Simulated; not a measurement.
**C2H8ClGaS: single points with varied inputs**

Aim: run C2H8ClGaS under a spread of inputs, and see what each costs and gives.

Method: the settings change from run to run; program: unnamed code, Gaussian basis.

### 1 The molecule

An earlier PBE0-D4 in a triple-zeta def2 set relaxation fixed the geometry.

SMILES `[CH3][Ga-]([CH3])([SH2+])[Cl]`, 13 atoms, charge 0, spin multiplicity 1.

Atoms are counted from 1 here; the program's logs count them from 0.

Bond lengths: C1–Ga2 1.968 Å, C1–H6 1.093 Å, C1–H7 1.091 Å, C1–H8 1.093 Å, Ga2–C3 1.968 Å, Ga2–S4 2.689 Å, Ga2–Cl5 2.196 Å, C3–H9 1.093 Å, C3–H10 1.093 Å, C3–H11 1.091 Å, S4–H12 1.344 Å, S4–H13 1.344 Å. Angles: Ga2–C1–H6 111.9°, Ga2–C1–H7 110.8°, Ga2–C1–H8 109.5°, H6–C1–H7 109.2°, H6–C1–H8 107.8°, H7–C1–H8 107.5°, C1–Ga2–C3 129.0°, C1–Ga2–S4 97.7°, C1–Ga2–Cl5 113.4°, C3–Ga2–S4 97.6°, C3–Ga2–Cl5 113.4°, S4–Ga2–Cl5 94.9°, Ga2–C3–H9 109.5°, Ga2–C3–H10 111.9°, Ga2–C3–H11 110.8°, H9–C3–H10 107.8°, H9–C3–H11 107.5°, H10–C3–H11 109.2° and more.

### 2 B2PLYP/def2-TZVP

Options: a point charge of 0.50 e beside it.

Contents of in.yaml:

```yaml
crystal:
  periodic: [false, false, false]
  atoms:
    - {symbol: C, position_ang: [-1.737979, -0.512487, -0.656153]}
    - {symbol: Ga, position_ang: [0.068774, 0.268165, -0.638030]}
    - {symbol: C, position_ang: [1.797866, -0.620309, -0.330039]}
    - {symbol: S, position_ang: [-0.108989, 1.531972, 1.728779]}
    - {symbol: Cl, position_ang: [0.233701, 2.109728, -1.823690]}
    - {symbol: H, position_ang: [-1.871098, -1.250113, 0.138769]}
    - {symbol: H, position_ang: [-2.496878, 0.265227, -0.553835]}
    - {symbol: H, position_ang: [-1.908278, -1.015420, -1.611374]}
    - {symbol: H, position_ang: [2.110601, -1.135291, -1.241831]}
    - {symbol: H, position_ang: [1.737763, -1.362403, 0.469581]}
    - {symbol: H, position_ang: [2.570316, 0.110217, -0.083294]}
    - {symbol: H, position_ang: [-1.163065, 0.848192, 2.204883]}
    - {symbol: H, position_ang: [0.767256, 0.762533, 2.396243]}
basis:
  gaussian: {orbitals: def2-TZVP, point_charges: [{charge: 0.50, position_ang: [6.217, 0.093, 0.016]}]}
hamiltonian: {xc: {name: B2PLYP}}
```

Run with:

```bash
$ dft run in.yaml --threads 4 --pin off --events-out ev --progress --plain --max-ram 11315MiB
```

The log of the run:

```text
Functional definition: B2PLYP
  name "B2PLYP"
  cite "Grimme, J. Chem. Phys. 124, 034108 (2006) doi:10.1063/1.2148954"
  cite "Becke, Phys. Rev. A 38, 3098 (1988) doi:10.1103/PhysRevA.38.3098"
  cite "Lee, Yang & Parr, Phys. Rev. B 37, 785 (1988) doi:10.1103/PhysRevB.37.785"
  parameter a = 0.53
  parameter c = 0.27
  exchange = (1 - a)*b88_x + a*exact_x
  correlation = (1 - c)*lyp_c + c*(mp2_os + mp2_ss)
1544 factors; integrals over basis functions are off by at most 1.2e-3 eV
mean field evaluation 1: about -77908.9389 eV, gradient 5.9e1 eV
mean field evaluation 2: about -77909.0277 eV, gradient 5.8e1 eV
mean field evaluation 4: about -77916.5115 eV, gradient 5.6e0 eV
mean field evaluation 8: about -77916.5464 eV, gradient 3.9e-1 eV
mean field evaluation 16: about -77916.5468 eV, gradient 8.4e-5 eV
mean field -77916.54678526 eV, -2863.3802806262 hartree, gradient 3.5e-6 eV, S^2 0.000000; 0 other end points of the search recorded, 0 dependent functions left out
21 core orbitals not correlated: weight in the atoms' cores, before any rotation towards them, 1.000 or more for the frozen orbitals, at most 0.000 for the correlated occupied ones
reference -77916.54698501 eV, -2863.3802879666 hartree; 21, 21 occupied and 190, 190 virtual orbitals, 1544 factors
second order -31.61925717 eV of doubles, -0.00000000 eV of singles
Total energy: -77925.08418444 eV, -2863.6940242591 hartree
```

It took 7.5 s on 4 threads of Arm Neoverse V2, shared host.

### 3 PBEsol/pcseg-2

This run has charge -1, multiplicity 2, atoms shaken by 0.03 Å, D3(BJ) with three-body dispersion.

Contents of in.yaml:

```yaml
crystal:
  periodic: [false, false, false]
  atoms:
    - {symbol: C, position_ang: [-1.728020, -0.511079, -0.676783]}
    - {symbol: Ga, position_ang: [0.095584, 0.237489, -0.639025]}
    - {symbol: C, position_ang: [1.778589, -0.606747, -0.315041]}
    - {symbol: S, position_ang: [-0.129518, 1.524578, 1.692228]}
    - {symbol: Cl, position_ang: [0.253114, 2.110613, -1.787836]}
    - {symbol: H, position_ang: [-1.874561, -1.238434, 0.134693]}
    - {symbol: H, position_ang: [-2.529295, 0.233265, -0.570231]}
    - {symbol: H, position_ang: [-1.873679, -1.004878, -1.628945]}
    - {symbol: H, position_ang: [2.057630, -1.169669, -1.258115]}
    - {symbol: H, position_ang: [1.713806, -1.361366, 0.399112]}
    - {symbol: H, position_ang: [2.578430, 0.114125, -0.047090]}
    - {symbol: H, position_ang: [-1.114005, 0.881546, 2.183445]}
    - {symbol: H, position_ang: [0.807727, 0.802053, 2.357342]}
basis:
  gaussian: {orbitals: pcseg-2}
total_charge: -1
magnetization: {spin_polarized: true, initial_magnetization: 1}
hamiltonian: {xc: {name: PBEsol}, dispersion: d3bjatm}
```

Same command.

The log of the run:

```text
Functional definition: PBEsol
  name "PBEsol"
  cite "Perdew et al., Phys. Rev. Lett. 100, 136406 (2008) doi:10.1103/PhysRevLett.100.136406"
  cite "Perdew, Burke & Ernzerhof, Phys. Rev. Lett. 77, 3865 (1996) doi:10.1103/PhysRevLett.77.3865"
  parent pbesol
  exchange = pbesol_x
  correlation = pbesol_c
1634 factors; their error is unknown
mean field evaluation 1: about -77821.3572 eV, gradient 6.3e1 eV
mean field evaluation 2: about -77741.0559 eV, gradient 1.1e2 eV
mean field evaluation 4: about -77838.2357 eV, gradient 1.4e1 eV
mean field evaluation 8: about -77839.2763 eV, gradient 3.4e-1 eV
mean field evaluation 16: about -77839.2162 eV, gradient 2.4e-3 eV
mean field evaluation 32: about -77837.6747 eV, gradient 5.2e0 eV
mean field -77839.21619055 eV, -2860.5384336870 hartree, gradient 7.4e-6 eV, S^2 0.750645; 6 other end points of the search recorded, 0 dependent functions left out
reference -77839.21625112 eV, -2860.5384359129 hartree; 43, 42 occupied and 240, 241 virtual orbitals, 1634 factors
Total energy: -77839.36782506 eV, -2860.5440061526 hartree
```

Wall time 15 s (4 threads of Arm Neoverse V2, shared host).

⟨S²⟩ 0.751.

### 4 wB97/def2-TZVPD

Options: charge +1, multiplicity 2, a point charge of 2.00 e beside it.

Contents of in.yaml:

```yaml
crystal:
  periodic: [false, false, false]
  atoms:
    - {symbol: C, position_ang: [-1.737979, -0.512487, -0.656153]}
    - {symbol: Ga, position_ang: [0.068774, 0.268165, -0.638030]}
    - {symbol: C, position_ang: [1.797866, -0.620309, -0.330039]}
    - {symbol: S, position_ang: [-0.108989, 1.531972, 1.728779]}
    - {symbol: Cl, position_ang: [0.233701, 2.109728, -1.823690]}
    - {symbol: H, position_ang: [-1.871098, -1.250113, 0.138769]}
    - {symbol: H, position_ang: [-2.496878, 0.265227, -0.553835]}
    - {symbol: H, position_ang: [-1.908278, -1.015420, -1.611374]}
    - {symbol: H, position_ang: [2.110601, -1.135291, -1.241831]}
    - {symbol: H, position_ang: [1.737763, -1.362403, 0.469581]}
    - {symbol: H, position_ang: [2.570316, 0.110217, -0.083294]}
    - {symbol: H, position_ang: [-1.163065, 0.848192, 2.204883]}
    - {symbol: H, position_ang: [0.767256, 0.762533, 2.396243]}
basis:
  gaussian: {orbitals: def2-TZVPD, point_charges: [{charge: 2.00, position_ang: [5.487, 0.687, -0.357]}]}
total_charge: 1
magnetization: {spin_polarized: true, initial_magnetization: 1}
hamiltonian: {xc: {name: wB97}}
output: {forces: true}
```

The command is unchanged.

The log of the run:

```text
Functional definition: wB97
  name "wB97"
  cite "Chai & Head-Gordon, J. Chem. Phys. 128, 084106 (2008) doi:10.1063/1.2834918"
  cite "Becke, J. Chem. Phys. 107, 8554 (1997) doi:10.1063/1.475007"
  parameter omega = 0.4/bohr
  parameter cx1 = 1.13116
  parameter cx2 = -2.74915
  parameter cx3 = 12.0900
  parameter cx4 = -5.71642
  parameter css1 = -2.55352
  parameter css2 = 11.8926
  parameter css3 = -26.9452
  parameter css4 = 17.0927
  parameter cos1 = 3.99051
  parameter cos2 = -17.0066
  parameter cos3 = 1.07292
  parameter cos4 = 8.88211
  # The coefficients of nought are those of the uniform gas.
  exchange = spin_sum(e_x_unif_sr(omega)*poly(b97_u_x, 1, cx1, cx2, cx3, cx4)) + exact_x_lr(omega)
  correlation = spin_sum(e_c_pw_same_spin*poly(b97_u_same, 1, css1, css2, css3, css4))
      + integral(e_c_pw_opposite_spin*poly(b97_u_opposite, 1, cos1, cos2, cos3, cos4))
1705 factors; their error is unknown
780 factors; integrals over basis functions are off by at most 4.1e-5 eV
mean field evaluation 1: about -77924.3364 eV, gradient 4.4e1 eV
mean field evaluation 2: about -77927.4737 eV, gradient 4.0e1 eV
mean field evaluation 4: about -77933.8160 eV, gradient 2.4e0 eV
mean field evaluation 8: about -77934.0648 eV, gradient 7.0e-1 eV
mean field evaluation 16: about -77934.1378 eV, gradient 1.3e-1 eV
mean field evaluation 32: about -77934.0794 eV, gradient 1.4e-4 eV
mean field -77934.07939918 eV, -2864.0245923035 hartree, gradient 6.6e-6 eV, S^2 0.766756; 4 other end points of the search recorded, 0 dependent functions left out
the calculation of the forces begins
reference -77934.07937771 eV, -2864.0245915147 hartree; 42, 41 occupied and 250, 251 virtual orbitals, 1705 factors
Total energy: -77934.07937771 eV, -2864.0245915147 hartree
Atom 0 at    -1.737979    -0.512487    -0.656153 Å, force    -3.595583    -1.362078    -0.247989 eV/Å
Atom 1 at     0.068774     0.268165    -0.638030 Å, force     1.962783     2.542928     0.304590 eV/Å
Atom 2 at     1.797866    -0.620309    -0.330039 Å, force     0.194644    -1.010915    -0.265251 eV/Å
Atom 3 at    -0.108989     1.531972     1.728779 Å, force    -0.215808    -0.449959    -0.450900 eV/Å
Atom 4 at     0.233701     2.109728    -1.823690 Å, force    -0.367961    -1.155284     0.477432 eV/Å
Atom 5 at    -1.871098    -1.250113     0.138769 Å, force     0.855750     0.086064     0.426143 eV/Å
Atom 6 at    -2.496878     0.265227    -0.553835 Å, force     0.438774     0.569711     0.054508 eV/Å
Atom 7 at    -1.908278    -1.015420    -1.611374 Å, force     0.769175     0.172136    -0.463333 eV/Å
Atom 8 at     2.110601    -1.135291    -1.241831 Å, force    -0.182225    -0.190413    -0.052724 eV/Å
Atom 9 at     1.737763    -1.362403     0.469581 Å, force     0.056013    -0.029968    -0.028966 eV/Å
Atom 10 at     2.570316     0.110217    -0.083294 Å, force     0.806314     0.902144     0.055963 eV/Å
Atom 11 at    -1.163065     0.848192     2.204883 Å, force    -0.032401     0.127012     0.131131 eV/Å
Atom 12 at     0.767256     0.762533     2.396243 Å, force    -0.096135     0.018196     0.035953 eV/Å
Dipole moment:    -1.802172    -0.822554     0.727310 e Å
```

Wall time 1.9 min (4 threads of Arm Neoverse V2, shared host); peak memory 2.2 GiB.

Largest force 3.853 eV/Å, ⟨S²⟩ 0.767.

### 5 B2GP-PLYP/STO-3G

Options: multiplicity 3, atoms shaken by 0.15 Å.

Contents of in.yaml:

```yaml
crystal:
  periodic: [false, false, false]
  atoms:
    - {symbol: C, position_ang: [-1.758887, -0.457843, -0.494724]}
    - {symbol: Ga, position_ang: [0.080991, 0.321388, -0.851636]}
    - {symbol: C, position_ang: [1.682543, -0.494356, -0.256725]}
    - {symbol: S, position_ang: [-0.055822, 1.424211, 1.650633]}
    - {symbol: Cl, position_ang: [0.301572, 2.222766, -2.159122]}
    - {symbol: H, position_ang: [-1.827664, -1.194303, 0.284195]}
    - {symbol: H, position_ang: [-2.817938, 0.458130, -0.449994]}
    - {symbol: H, position_ang: [-2.050446, -1.144234, -1.583234]}
    - {symbol: H, position_ang: [2.419366, -1.111381, -1.295593]}
    - {symbol: H, position_ang: [1.768465, -1.723097, 0.617442]}
    - {symbol: H, position_ang: [2.530392, 0.060847, 0.029390]}
    - {symbol: H, position_ang: [-1.126279, 0.956689, 2.129489]}
    - {symbol: H, position_ang: [0.974102, 0.861190, 2.616483]}
basis:
  gaussian: {orbitals: STO-3G}
magnetization: {spin_polarized: true, initial_magnetization: 2}
hamiltonian: {xc: {name: B2GP-PLYP}}
```

The command is unchanged.

The log of the run:

```text
Functional definition: B2GP-PLYP
  name "B2GP-PLYP"
  cite "Karton, Tarnopolsky, Lamère, Schatz & Martin, J. Phys. Chem. A 112, 12868 (2008) doi:10.1021/jp801805p"
  cite "Becke, Phys. Rev. A 38, 3098 (1988) doi:10.1103/PhysRevA.38.3098"
  cite "Lee, Yang & Parr, Phys. Rev. B 37, 785 (1988) doi:10.1103/PhysRevB.37.785"
  parameter a = 0.65
  parameter c = 0.36
  exchange = (1 - a)*b88_x + a*exact_x
  correlation = (1 - c)*lyp_c + c*(mp2_os + mp2_ss)
625 factors; integrals over basis functions are off by at most 6.0e-5 eV
mean field evaluation 1: about -76908.8706 eV, gradient 1.5e2 eV
mean field evaluation 2: about -76908.9863 eV, gradient 1.5e2 eV
mean field evaluation 4: about -76899.7510 eV, gradient 1.3e2 eV
mean field evaluation 8: about -77005.8208 eV, gradient 1.4e0 eV
mean field evaluation 16: about -77005.9019 eV, gradient 1.0e-1 eV
mean field evaluation 32: about -77005.9641 eV, gradient 5.2e-3 eV
mean field evaluation 64: about -77005.9604 eV, gradient 1.8e-1 eV
mean field evaluation 96: about -76978.6054 eV, gradient 6.0e1 eV
mean field evaluation 128: about -76981.5259 eV, gradient 1.6e1 eV
mean field -77005.96411475 eV, -2829.9169847000 hartree, gradient 2.9e-6 eV, S^2 2.014097; 6 other end points of the search recorded, 0 dependent functions left out
21 core orbitals not correlated: weight in the atoms' cores, before any rotation towards them, 0.999 or more for the frozen orbitals, at most 0.000 for the correlated occupied ones
reference -77005.96422684 eV, -2829.9169888190 hartree; 22, 20 occupied and 11, 13 virtual orbitals, 625 factors
second order -7.37810161 eV of doubles, -0.00000000 eV of singles
Total energy: -77008.62034342 eV, -2830.0145993029 hartree
```

It took 15 s on 4 threads of Arm Neoverse V2, shared host.

⟨S²⟩ 2.014.

### 6 B3LYP5/aug-cc-pVDZ

Contents of in.yaml:

```yaml
crystal:
  periodic: [false, false, false]
  atoms:
    - {symbol: C, position_ang: [-1.737979, -0.512487, -0.656153]}
    - {symbol: Ga, position_ang: [0.068774, 0.268165, -0.638030]}
    - {symbol: C, position_ang: [1.797866, -0.620309, -0.330039]}
    - {symbol: S, position_ang: [-0.108989, 1.531972, 1.728779]}
    - {symbol: Cl, position_ang: [0.233701, 2.109728, -1.823690]}
    - {symbol: H, position_ang: [-1.871098, -1.250113, 0.138769]}
    - {symbol: H, position_ang: [-2.496878, 0.265227, -0.553835]}
    - {symbol: H, position_ang: [-1.908278, -1.015420, -1.611374]}
    - {symbol: H, position_ang: [2.110601, -1.135291, -1.241831]}
    - {symbol: H, position_ang: [1.737763, -1.362403, 0.469581]}
    - {symbol: H, position_ang: [2.570316, 0.110217, -0.083294]}
    - {symbol: H, position_ang: [-1.163065, 0.848192, 2.204883]}
    - {symbol: H, position_ang: [0.767256, 0.762533, 2.396243]}
basis:
  gaussian: {orbitals: aug-cc-pVDZ}
hamiltonian: {xc: {name: B3LYP5}}
output: {forces: true}
```

Launched as before.

The log of the run:

```text
Functional definition: B3LYP5
  name "B3LYP5"
  cite "Stephens, Devlin, Chabalowski & Frisch, J. Phys. Chem. 98, 11623 (1994) doi:10.1021/j100096a001"
  cite "Becke, Phys. Rev. A 38, 3098 (1988) doi:10.1103/PhysRevA.38.3098"
  cite "Lee, Yang & Parr, Phys. Rev. B 37, 785 (1988) doi:10.1103/PhysRevB.37.785"
  cite "Vosko, Wilk & Nusair, Can. J. Phys. 58, 1200 (1980) doi:10.1139/p80-159"
  parameter a0 = 0.2
  parameter ax = 0.72
  parameter ac = 0.81
  exchange = (1 - a0 - ax)*slater_x + ax*b88_x + a0*exact_x
  correlation = (1 - ac)*vwn5_c + ac*lyp_c
2101 factors; integrals over basis functions are off by at most 9.7e-4 eV
mean field evaluation 1: about -77920.0611 eV, gradient 8.1e1 eV
mean field evaluation 2: about -77908.9742 eV, gradient 9.4e1 eV
mean field evaluation 4: about -77935.8325 eV, gradient 5.6e0 eV
mean field evaluation 8: about -77935.9407 eV, gradient 2.2e-1 eV
mean field evaluation 16: about -77935.9408 eV, gradient 3.4e-5 eV
mean field -77935.94084544 eV, -2864.0929991917 hartree, gradient 3.4e-5 eV, S^2 0.000000; 0 other end points of the search recorded, 0 dependent functions left out
the calculation of the forces begins
reference -77935.94123003 eV, -2864.0930133253 hartree; 42, 42 occupied and 166, 166 virtual orbitals, 2101 factors
Total energy: -77935.94123003 eV, -2864.0930133253 hartree
Atom 0 at    -1.737979    -0.512487    -0.656153 Å, force     0.018378     0.013023    -0.006901 eV/Å
Atom 1 at     0.068774     0.268165    -0.638030 Å, force    -0.015310    -0.328714     0.063524 eV/Å
Atom 2 at     1.797866    -0.620309    -0.330039 Å, force    -0.015643     0.014594    -0.010617 eV/Å
Atom 3 at    -0.108989     1.531972     1.728779 Å, force     0.034093     0.500469    -0.114894 eV/Å
Atom 4 at     0.233701     2.109728    -1.823690 Å, force     0.042246     0.448958    -0.313905 eV/Å
Atom 5 at    -1.871098    -1.250113     0.138769 Å, force    -0.032171    -0.169139     0.176093 eV/Å
Atom 6 at    -2.496878     0.265227    -0.553835 Å, force    -0.184460     0.167037     0.022876 eV/Å
Atom 7 at    -1.908278    -1.015420    -1.611374 Å, force    -0.047209    -0.120380    -0.216706 eV/Å
Atom 8 at     2.110601    -1.135291    -1.241831 Å, force     0.078980    -0.123751    -0.205348 eV/Å
Atom 9 at     1.737763    -1.362403     0.469581 Å, force    -0.010894    -0.170515     0.177853 eV/Å
Atom 10 at     2.570316     0.110217    -0.083294 Å, force     0.186664     0.155702     0.057626 eV/Å
Atom 11 at    -1.163065     0.848192     2.204883 Å, force    -0.320161    -0.179945     0.156080 eV/Å
Atom 12 at     0.767256     0.762533     2.396243 Å, force     0.265488    -0.207338     0.214319 eV/Å
Dipole moment:    -0.100126    -0.465053     0.901894 e Å
```

Wall time 9.5 s (4 threads of Arm Neoverse V2, shared host); peak memory 0.83 GiB.

Largest force 0.549 eV/Å, dipole 4.90 D.

### 7 BLYP/pcseg-2

Set apart from the defaults: multiplicity 3, atoms shaken by 0.03 Å, a grid of angular degree 11, D4 dispersion.

Contents of in.yaml:

```yaml
crystal:
  periodic: [false, false, false]
  atoms:
    - {symbol: C, position_ang: [-1.729204, -0.537706, -0.637508]}
    - {symbol: Ga, position_ang: [0.082365, 0.255793, -0.623335]}
    - {symbol: C, position_ang: [1.756765, -0.573275, -0.328949]}
    - {symbol: S, position_ang: [-0.139785, 1.605902, 1.733514]}
    - {symbol: Cl, position_ang: [0.221960, 2.108544, -1.828257]}
    - {symbol: H, position_ang: [-1.866000, -1.247923, 0.188573]}
    - {symbol: H, position_ang: [-2.434981, 0.267854, -0.510580]}
    - {symbol: H, position_ang: [-1.956381, -1.007984, -1.565249]}
    - {symbol: H, position_ang: [2.150348, -1.146820, -1.275775]}
    - {symbol: H, position_ang: [1.744733, -1.346404, 0.470164]}
    - {symbol: H, position_ang: [2.584544, 0.133251, -0.119852]}
    - {symbol: H, position_ang: [-1.182534, 0.843858, 2.245741]}
    - {symbol: H, position_ang: [0.730233, 0.695825, 2.471907]}
basis:
  gaussian: {orbitals: pcseg-2, final_grid: {core_spheres: 5, valence_spheres: 4, degree: 11}}
magnetization: {spin_polarized: true, initial_magnetization: 2}
hamiltonian: {xc: {name: BLYP}, dispersion: d4}
```

Launched as before.

The log of the run:

```text
Functional definition: BLYP
  name "BLYP"
  cite "Becke, Phys. Rev. A 38, 3098 (1988) doi:10.1103/PhysRevA.38.3098"
  cite "Lee, Yang & Parr, Phys. Rev. B 37, 785 (1988) doi:10.1103/PhysRevB.37.785"
  parameter beta = 0.0042
  parameter a = 0.04918
  parameter b = 0.132
  parameter c = 0.2533
  parameter d = 0.349
  exchange = b88_x(beta = beta)
  correlation = lyp_c(a = a, b = b, c = c, d = d)
1634 factors; their error is unknown
mean field evaluation 1: about -77912.7697 eV, gradient 7.5e1 eV
mean field evaluation 2: about -77733.8785 eV, gradient 1.4e2 eV
mean field evaluation 4: about -77932.7288 eV, gradient 3.5e1 eV
mean field evaluation 8: about -77940.5913 eV, gradient 9.4e0 eV
mean field evaluation 16: about -77941.4349 eV, gradient 4.5e-1 eV
mean field evaluation 32: about -77941.3202 eV, gradient 6.3e-3 eV
mean field evaluation 64: about -77938.8836 eV, gradient 7.9e0 eV
mean field evaluation 96: about -77939.2627 eV, gradient 3.7e0 eV
mean field -77941.32018529 eV, -2864.2906862851 hartree, gradient 5.7e-6 eV, S^2 2.004521; 10 other end points of the search recorded, 0 dependent functions left out
reference -77941.32070395 eV, -2864.2907053454 hartree; 43, 41 occupied and 240, 242 virtual orbitals, 1634 factors
Total energy: -77942.02633738 eV, -2864.3166368958 hartree
```

Wall time 23 s (4 threads of Arm Neoverse V2, shared host).

⟨S²⟩ 2.005.

(Part 1 of 2 ends here.)
